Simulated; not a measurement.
# CH₂ClNSi: a short trajectory

What does CH₂ClNSi do in its first 10 fs with a Langevin thermostat, with the temperature set to 500 K?

The runs use an electronic-structure code, Gaussian basis; BLYP/def2-SVP with D3(BJ) dispersion.

### Step 1. The relaxed structure

An earlier PBE0-D4 in a triple-zeta def2 set relaxation fixed the geometry.

6 atoms, charge 0, spin multiplicity 1.

Atoms are counted from 1 here; the program's logs count them from 0.

Bond lengths: Cl1–C2 1.709 Å, C2–N3 1.266 Å, C2–Si4 1.774 Å, N3–Si4 1.800 Å, Si4–H5 1.476 Å, Si4–H6 1.476 Å. Angles: Cl1–C2–N3 129.9°, Cl1–C2–Si4 159.7°, N3–C2–Si4 70.4°, C2–N3–Si4 68.1°, C2–Si4–N3 41.5°, C2–Si4–H5 121.8°, C2–Si4–H6 121.8°, N3–Si4–H5 118.3°, N3–Si4–H6 118.3°, H5–Si4–H6 114.6°.

### Step 2. Dynamics

Input file in.yaml:

```yaml
crystal:
  periodic: [false, false, false]
  atoms:
    - {symbol: Cl, position_ang: [-1.232233, -2.329301, 0.030696]}
    - {symbol: C, position_ang: [-0.265542, -0.920305, 0.026581]}
    - {symbol: N, position_ang: [0.989554, -0.796100, 0.131494]}
    - {symbol: Si, position_ang: [0.170658, 0.797247, -0.045186]}
    - {symbol: H, position_ang: [0.300661, 1.512459, -1.329255]}
    - {symbol: H, position_ang: [0.078902, 1.672001, 1.139570]}
basis:
  gaussian: {orbitals: def2-SVP}
hamiltonian: {xc: {name: BLYP}, dispersion: d3bj}
md: {timestep: 0.5 fs, n_steps: 20, ensemble: nvt_langevin, temperature: 500, initial_velocities: maxwell_boltzmann, friction: 0.01, seed: 603}
```

Command:

```console
$ dft run in.yaml --threads 2 --pin off --events-out ev --progress --plain --max-ram 4352MiB
```

Standard output:

```text
Functional definition: BLYP
  name "BLYP"
  cite "Becke, Phys. Rev. A 38, 3098 (1988) doi:10.1103/PhysRevA.38.3098"
  cite "Lee, Yang & Parr, Phys. Rev. B 37, 785 (1988) doi:10.1103/PhysRevB.37.785"
  parameter beta = 0.0042
  parameter a = 0.04918
  parameter b = 0.132
  parameter c = 0.2533
  parameter d = 0.349
  exchange = b88_x(beta = beta)
  correlation = lyp_c(a = a, b = b, c = c, d = d)
837 factors; their error is unknown
mean field evaluation 1: about -22938.6505 eV, gradient 6.5e1 eV
mean field evaluation 2: about -22850.0960 eV, gradient 1.6e2 eV
mean field evaluation 4: about -22946.5015 eV, gradient 3.2e1 eV
mean field evaluation 8: about -22948.7491 eV, gradient 7.6e-2 eV
mean field evaluation 16: about -22948.6843 eV, gradient 2.7e-5 eV
mean field -22948.68430693 eV, -843.3485931029 hartree, gradient 2.7e-5 eV, S^2 0.000000; 0 other end points of the search recorded, 0 dependent functions left out
the calculation of the forces begins
reference -22948.68460333 eV, -843.3486039952 hartree; 23, 23 occupied and 51, 51 virtual orbitals, 837 factors
md step     0: t =     0.00 fs  T =   416.7 K  F+E_penalty+E_count = -22948.99758647 eV  E_kin = 0.323150 eV  (27 SCF iters)
these checks for a lower state are left out or cut short: starts, cluster_reference, orbital_swaps, neighbouring_geometries, increment
837 factors; their error is unknown
mean field -22948.67562018 eV, -843.3482738705 hartree, gradient 2.0e-5 eV, S^2 0.000000; 0 other end points of the search recorded, 0 dependent functions left out
the calculation of the forces begins
reference -22948.67591650 eV, -843.3482847603 hartree; 23, 23 occupied and 51, 51 virtual orbitals, 837 factors
md step     1: t =     0.50 fs  T =   415.4 K  F+E_penalty+E_count = -22948.98917947 eV  E_kin = 0.322174 eV  (31 SCF iters)
these checks for a lower state are left out or cut short: starts, cluster_reference, orbital_swaps, neighbouring_geometries, increment
837 factors; their error is unknown
mean field -22948.65300022 eV, -843.3474426023 hartree, gradient 2.1e-5 eV, S^2 0.000000; 0 other end points of the search recorded, 0 dependent functions left out
the calculation of the forces begins
reference -22948.65329656 eV, -843.3474534926 hartree; 23, 23 occupied and 51, 51 virtual orbitals, 837 factors
md step     2: t =     1.00 fs  T =   391.4 K  F+E_penalty+E_count = -22948.96682420 eV  E_kin = 0.303553 eV  (30 SCF iters)
these checks for a lower state are left out or cut short: starts, cluster_reference, orbital_swaps, neighbouring_geometries, increment
837 factors; their error is unknown
mean field evaluation 32: about -22948.6804 eV, gradient 9.9e-1 eV
mean field -22948.61835745 eV, -843.3461695040 hartree, gradient 2.1e-5 eV, S^2 0.000000; 0 other end points of the search recorded, 0 dependent functions left out
the calculation of the forces begins
reference -22948.61865387 eV, -843.3461803972 hartree; 23, 23 occupied and 51, 51 virtual orbitals, 837 factors
md step     3: t =     1.50 fs  T =   341.8 K  F+E_penalty+E_count = -22948.93240998 eV  E_kin = 0.265066 eV  (31 SCF iters)
these checks for a lower state are left out or cut short: starts, cluster_reference, orbital_swaps, neighbouring_geometries, increment
837 factors; their error is unknown
mean field -22948.57757562 eV, -843.3446707994 hartree, gradient 2.2e-5 eV, S^2 0.000000; 0 other end points of the search recorded, 0 dependent functions left out
the calculation of the forces begins
reference -22948.57787217 eV, -843.3446816976 hartree; 23, 23 occupied and 51, 51 virtual orbitals, 837 factors
md step     4: t =     2.00 fs  T =   301.2 K  F+E_penalty+E_count = -22948.89180478 eV  E_kin = 0.233634 eV  (30 SCF iters)
these checks for a lower state are left out or cut short: starts, cluster_reference, orbital_swaps, neighbouring_geometries, increment
837 factors; their error is unknown
mean field -22948.53684870 eV, -843.3431741127 hartree, gradient 2.3e-5 eV, S^2 0.000000; 0 other end points of the search recorded, 0 dependent functions left out
the calculation of the forces begins
reference -22948.53714548 eV, -843.3431850191 hartree; 23, 23 occupied and 51, 51 virtual orbitals, 837 factors
md step     5: t =     2.50 fs  T =   284.1 K  F+E_penalty+E_count = -22948.85117853 eV  E_kin = 0.220351 eV  (31 SCF iters)
these checks for a lower state are left out or cut short: starts, cluster_reference, orbital_swaps, neighbouring_geometries, increment
837 factors; their error is unknown
mean field -22948.50403507 eV, -843.3419682341 hartree, gradient 2.3e-5 eV, S^2 0.000000; 0 other end points of the search recorded, 0 dependent functions left out
the calculation of the forces begins
reference -22948.50433213 eV, -843.3419791509 hartree; 23, 23 occupied and 51, 51 virtual orbitals, 837 factors
md step     6: t =     3.00 fs  T =   234.5 K  F+E_penalty+E_count = -22948.81839699 eV  E_kin = 0.181887 eV  (31 SCF iters)
these checks for a lower state are left out or cut short: starts, cluster_reference, orbital_swaps, neighbouring_geometries, increment
837 factors; their error is unknown
mean field evaluation 64: about -22948.4886 eV, gradient 1.3e-3 eV
mean field -22948.48863841 eV, -843.3414024171 hartree, gradient 2.4e-5 eV, S^2 0.000000; 0 other end points of the search recorded, 0 dependent functions left out
the calculation of the forces begins
reference -22948.48893579 eV, -843.3414133457 hartree; 23, 23 occupied and 51, 51 virtual orbitals, 837 factors
md step     7: t =     3.50 fs  T =   218.6 K  F+E_penalty+E_count = -22948.80296883 eV  E_kin = 0.169562 eV  (31 SCF iters)
these checks for a lower state are left out or cut short: starts, cluster_reference, orbital_swaps, neighbouring_geometries, increment
837 factors; their error is unknown
mean field -22948.49094276 eV, -843.3414871007 hartree, gradient 2.4e-5 eV, S^2 0.000000; 0 other end points of the search recorded, 0 dependent functions left out
the calculation of the forces begins
reference -22948.49124049 eV, -843.3414980420 hartree; 23, 23 occupied and 51, 51 virtual orbitals, 837 factors
md step     8: t =     4.00 fs  T =   212.2 K  F+E_penalty+E_count = -22948.80517898 eV  E_kin = 0.164581 eV  (31 SCF iters)
these checks for a lower state are left out or cut short: starts, cluster_reference, orbital_swaps, neighbouring_geometries, increment
837 factors; their error is unknown
mean field -22948.50480367 eV, -843.3419964795 hartree, gradient 2.5e-5 eV, S^2 0.000000; 0 other end points of the search recorded, 0 dependent functions left out
the calculation of the forces begins
reference -22948.50510171 eV, -843.3420074326 hartree; 23, 23 occupied and 51, 51 virtual orbitals, 837 factors
md step     9: t =     4.50 fs  T =   233.9 K  F+E_penalty+E_count = -22948.81891294 eV  E_kin = 0.181409 eV  (31 SCF iters)
these checks for a lower state are left out or cut short: starts, cluster_reference, orbital_swaps, neighbouring_geometries, increment
837 factors; their error is unknown
mean field -22948.52316755 eV, -843.3426713397 hartree, gradient 2.5e-5 eV, S^2 0.000000; 0 other end points of the search recorded, 0 dependent functions left out
the calculation of the forces begins
reference -22948.52346591 eV, -843.3426823042 hartree; 23, 23 occupied and 51, 51 virtual orbitals, 837 factors
md step    10: t =     5.00 fs  T =   235.7 K  F+E_penalty+E_count = -22948.83712756 eV  E_kin = 0.182784 eV  (31 SCF iters)
these checks for a lower state are left out or cut short: starts, cluster_reference, orbital_swaps, neighbouring_geometries, increment
837 factors; their error is unknown
mean field -22948.54188850 eV, -843.3433593220 hartree, gradient 2.6e-5 eV, S^2 0.000000; 0 other end points of the search recorded, 0 dependent functions left out
the calculation of the forces begins
reference -22948.54218719 eV, -843.3433702985 hartree; 23, 23 occupied and 51, 51 virtual orbitals, 837 factors
md step    11: t =     5.50 fs  T =   278.4 K  F+E_penalty+E_count = -22948.85566265 eV  E_kin = 0.215953 eV  (31 SCF iters)
these checks for a lower state are left out or cut short: starts, cluster_reference, orbital_swaps, neighbouring_geometries, increment
837 factors; their error is unknown
mean field evaluation 96: about -22948.6224 eV, gradient 2.1e-3 eV
mean field -22948.55781940 eV, -843.3439447719 hartree, gradient 2.6e-5 eV, S^2 0.000000; 0 other end points of the search recorded, 0 dependent functions left out
the calculation of the forces begins
reference -22948.55811843 eV, -843.3439557608 hartree; 23, 23 occupied and 51, 51 virtual orbitals, 837 factors
md step    12: t =     6.00 fs  T =   287.5 K  F+E_penalty+E_count = -22948.87136857 eV  E_kin = 0.222939 eV  (30 SCF iters)
these checks for a lower state are left out or cut short: starts, cluster_reference, orbital_swaps, neighbouring_geometries, increment
837 factors; their error is unknown
mean field -22948.56634994 eV, -843.3442582633 hartree, gradient 2.6e-5 eV, S^2 0.000000; 0 other end points of the search recorded, 0 dependent functions left out
the calculation of the forces begins
reference -22948.56664931 eV, -843.3442692650 hartree; 23, 23 occupied and 51, 51 virtual orbitals, 837 factors
md step    13: t =     6.50 fs  T =   286.8 K  F+E_penalty+E_count = -22948.87965666 eV  E_kin = 0.222404 eV  (31 SCF iters)
these checks for a lower state are left out or cut short: starts, cluster_reference, orbital_swaps, neighbouring_geometries, increment
837 factors; their error is unknown
mean field -22948.56764563 eV, -843.3443058790 hartree, gradient 2.6e-5 eV, S^2 0.000000; 0 other end points of the search recorded, 0 dependent functions left out
the calculation of the forces begins
reference -22948.56794533 eV, -843.3443168927 hartree; 23, 23 occupied and 51, 51 virtual orbitals, 837 factors
md step    14: t =     7.00 fs  T =   287.6 K  F+E_penalty+E_count = -22948.88071688 eV  E_kin = 0.223083 eV  (31 SCF iters)
these checks for a lower state are left out or cut short: starts, cluster_reference, orbital_swaps, neighbouring_geometries, increment
837 factors; their error is unknown
mean field -22948.56329896 eV, -843.3441461420 hartree, gradient 2.6e-5 eV, S^2 0.000000; 0 other end points of the search recorded, 0 dependent functions left out
the calculation of the forces begins
reference -22948.56359892 eV, -843.3441571653 hartree; 23, 23 occupied and 51, 51 virtual orbitals, 837 factors
md step    15: t =     7.50 fs  T =   300.6 K  F+E_penalty+E_count = -22948.87617775 eV  E_kin = 0.233137 eV  (31 SCF iters)
these checks for a lower state are left out or cut short: starts, cluster_reference, orbital_swaps, neighbouring_geometries, increment
837 factors; their error is unknown
mean field evaluation 128: about -22948.5541 eV, gradient 2.5e-5 eV
mean field -22948.55408162 eV, -843.3438074108 hartree, gradient 2.5e-5 eV, S^2 0.000000; 0 other end points of the search recorded, 0 dependent functions left out
the calculation of the forces begins
reference -22948.55438177 eV, -843.3438184413 hartree; 23, 23 occupied and 51, 51 virtual orbitals, 837 factors
md step    16: t =     8.00 fs  T =   291.1 K  F+E_penalty+E_count = -22948.86681710 eV  E_kin = 0.225785 eV  (31 SCF iters)
these checks for a lower state are left out or cut short: starts, cluster_reference, orbital_swaps, neighbouring_geometries, increment
837 factors; their error is unknown
mean field -22948.54176628 eV, -843.3433548306 hartree, gradient 2.5e-5 eV, S^2 0.000000; 0 other end points of the search recorded, 0 dependent functions left out
the calculation of the forces begins
reference -22948.54206658 eV, -843.3433658665 hartree; 23, 23 occupied and 51, 51 virtual orbitals, 837 factors
837 factors; their error is unknown
mean field -22948.54176628 eV, -843.3433548306 hartree, gradient 2.7e-5 eV, S^2 0.000000; 1 other end points of the search recorded, 0 dependent functions left out
the calculation of the forces begins
reference -22948.54206658 eV, -843.3433658665 hartree; 23, 23 occupied and 51, 51 virtual orbitals, 837 factors
md step    17: t =     8.50 fs  T =   268.2 K  F+E_penalty+E_count = -22948.85440467 eV  E_kin = 0.208034 eV  (29 SCF iters)
these checks for a lower state are left out or cut short: starts, cluster_reference, orbital_swaps, neighbouring_geometries, increment
837 factors; their error is unknown
mean field evaluation 160: about -22948.5293 eV, gradient 1.8e-1 eV
mean field -22948.52939501 eV, -843.3429001946 hartree, gradient 2.4e-5 eV, S^2 0.000000; 0 other end points of the search recorded, 0 dependent functions left out
the calculation of the forces begins
reference -22948.52969539 eV, -843.3429112335 hartree; 23, 23 occupied and 51, 51 virtual orbitals, 837 factors
md step    18: t =     9.00 fs  T =   233.2 K  F+E_penalty+E_count = -22948.84198172 eV  E_kin = 0.180895 eV  (31 SCF iters)
these checks for a lower state are left out or cut short: starts, cluster_reference, orbital_swaps, neighbouring_geometries, increment
837 factors; their error is unknown
mean field -22948.51930141 eV, -843.3425292616 hartree, gradient 2.4e-5 eV, S^2 0.000000; 0 other end points of the search recorded, 0 dependent functions left out
the calculation of the forces begins
reference -22948.51960180 eV, -843.3425403009 hartree; 23, 23 occupied and 51, 51 virtual orbitals, 837 factors
md step    19: t =     9.50 fs  T =   210.8 K  F+E_penalty+E_count = -22948.83186800 eV  E_kin = 0.163510 eV  (31 SCF iters)
these checks for a lower state are left out or cut short: starts, cluster_reference, orbital_swaps, neighbouring_geometries, increment
837 factors; their error is unknown
mean field -22948.51093033 eV, -843.3422216304 hartree, gradient 2.3e-5 eV, S^2 0.000000; 0 other end points of the search recorded, 0 dependent functions left out
the calculation of the forces begins
reference -22948.51123069 eV, -843.3422326681 hartree; 23, 23 occupied and 51, 51 virtual orbitals, 837 factors
837 factors; their error is unknown
mean field evaluation 192: about -22948.5109 eV, gradient 2.6e-2 eV
mean field -22948.51093033 eV, -843.3422216304 hartree, gradient 2.5e-5 eV, S^2 0.000000; 1 other end points of the search recorded, 0 dependent functions left out
the calculation of the forces begins
reference -22948.51123069 eV, -843.3422326681 hartree; 23, 23 occupied and 51, 51 virtual orbitals, 837 factors
md step    20: t =    10.00 fs  T =   199.2 K  F+E_penalty+E_count = -22948.82347446 eV  E_kin = 0.154456 eV  (29 SCF iters)
Total energy: -22948.82377481 eV, -843.3537184528 hartree
Atom 0 at    -1.258654    -2.332265     0.005847 Å, force    -0.330085    -0.294418     0.056579 eV/Å
Atom 1 at    -0.298864    -0.901655     0.064489 Å, force     1.069861    -0.624900    -0.231261 eV/Å
Atom 2 at     0.993892    -0.780878     0.113593 Å, force    -0.409874    -1.437533     0.341776 eV/Å
Atom 3 at     0.197767     0.790159    -0.050848 Å, force     0.285202     2.263791    -1.760458 eV/Å
Atom 4 at     0.561313     1.474033    -1.450257 Å, force    -0.571476    -0.393199     1.341923 eV/Å
Atom 5 at     0.167443     1.633185     1.146520 Å, force    -0.043627     0.486259     0.251441 eV/Å
Dipole moment:    -0.205226     0.349243    -0.010497 e Å
```

It took 17 s on 2 threads of Arm Neoverse V2, shared host.

### Step 3. The trajectory

Step by step, with energies from the first frame:

```csv
time (fs),T (K),potential (meV),Si4–H5 (Å)
0.0,417,0.0,1.476
0.5,415,8.4,1.452
1.0,391,30.8,1.430
1.5,342,65.2,1.410
2.0,301,105.8,1.393
2.5,284,146.4,1.381
3.0,235,179.2,1.374
3.5,219,194.6,1.374
4.0,212,192.4,1.381
4.5,234,178.7,1.394
5.0,236,160.5,1.410
5.5,278,141.9,1.430
6.0,287,126.2,1.452
6.5,287,117.9,1.476
7.0,288,116.9,1.500
7.5,301,121.4,1.523
8.0,291,130.8,1.544
8.5,268,143.2,1.563
9.0,233,155.6,1.579
9.5,211,165.7,1.591
10.0,199,174.1,1.599
```

Positions (Å) and forces (eV/Å) at 10.0 fs:

```xyz
6

Cl   -1.259   -2.332    0.006   -0.330   -0.294    0.057
C    -0.299   -0.902    0.064    1.070   -0.625   -0.231
N     0.994   -0.781    0.114   -0.410   -1.438    0.342
Si    0.198    0.790   -0.051    0.285    2.264   -1.760
H     0.561    1.474   -1.450   -0.571   -0.393    1.342
H     0.167    1.633    1.147   -0.044    0.486    0.251
```

### Step 4. What came out

```
                         quantity                          value
                           length             20 steps of 0.5 fs
temperature, first and last frame                     417, 199 K
         temperature, second half  mean 262 K, from 199 to 301 K
           swing of the potential                        195 meV
                  range of Si4–H5               1.374 to 1.599 Å
```

**Reading.** From 417 K at the start the temperature swings between 199 and 417 K: with 6 atoms it has no steady value yet; starting near a minimum, about half of the kinetic energy flows into the potential. The first value differs from the one set because the log counts other degrees of freedom than the draw of velocities did. Si4–H5 swings most, by 0.23 Å; no bond breaks. A run of 10 fs gives no averages.
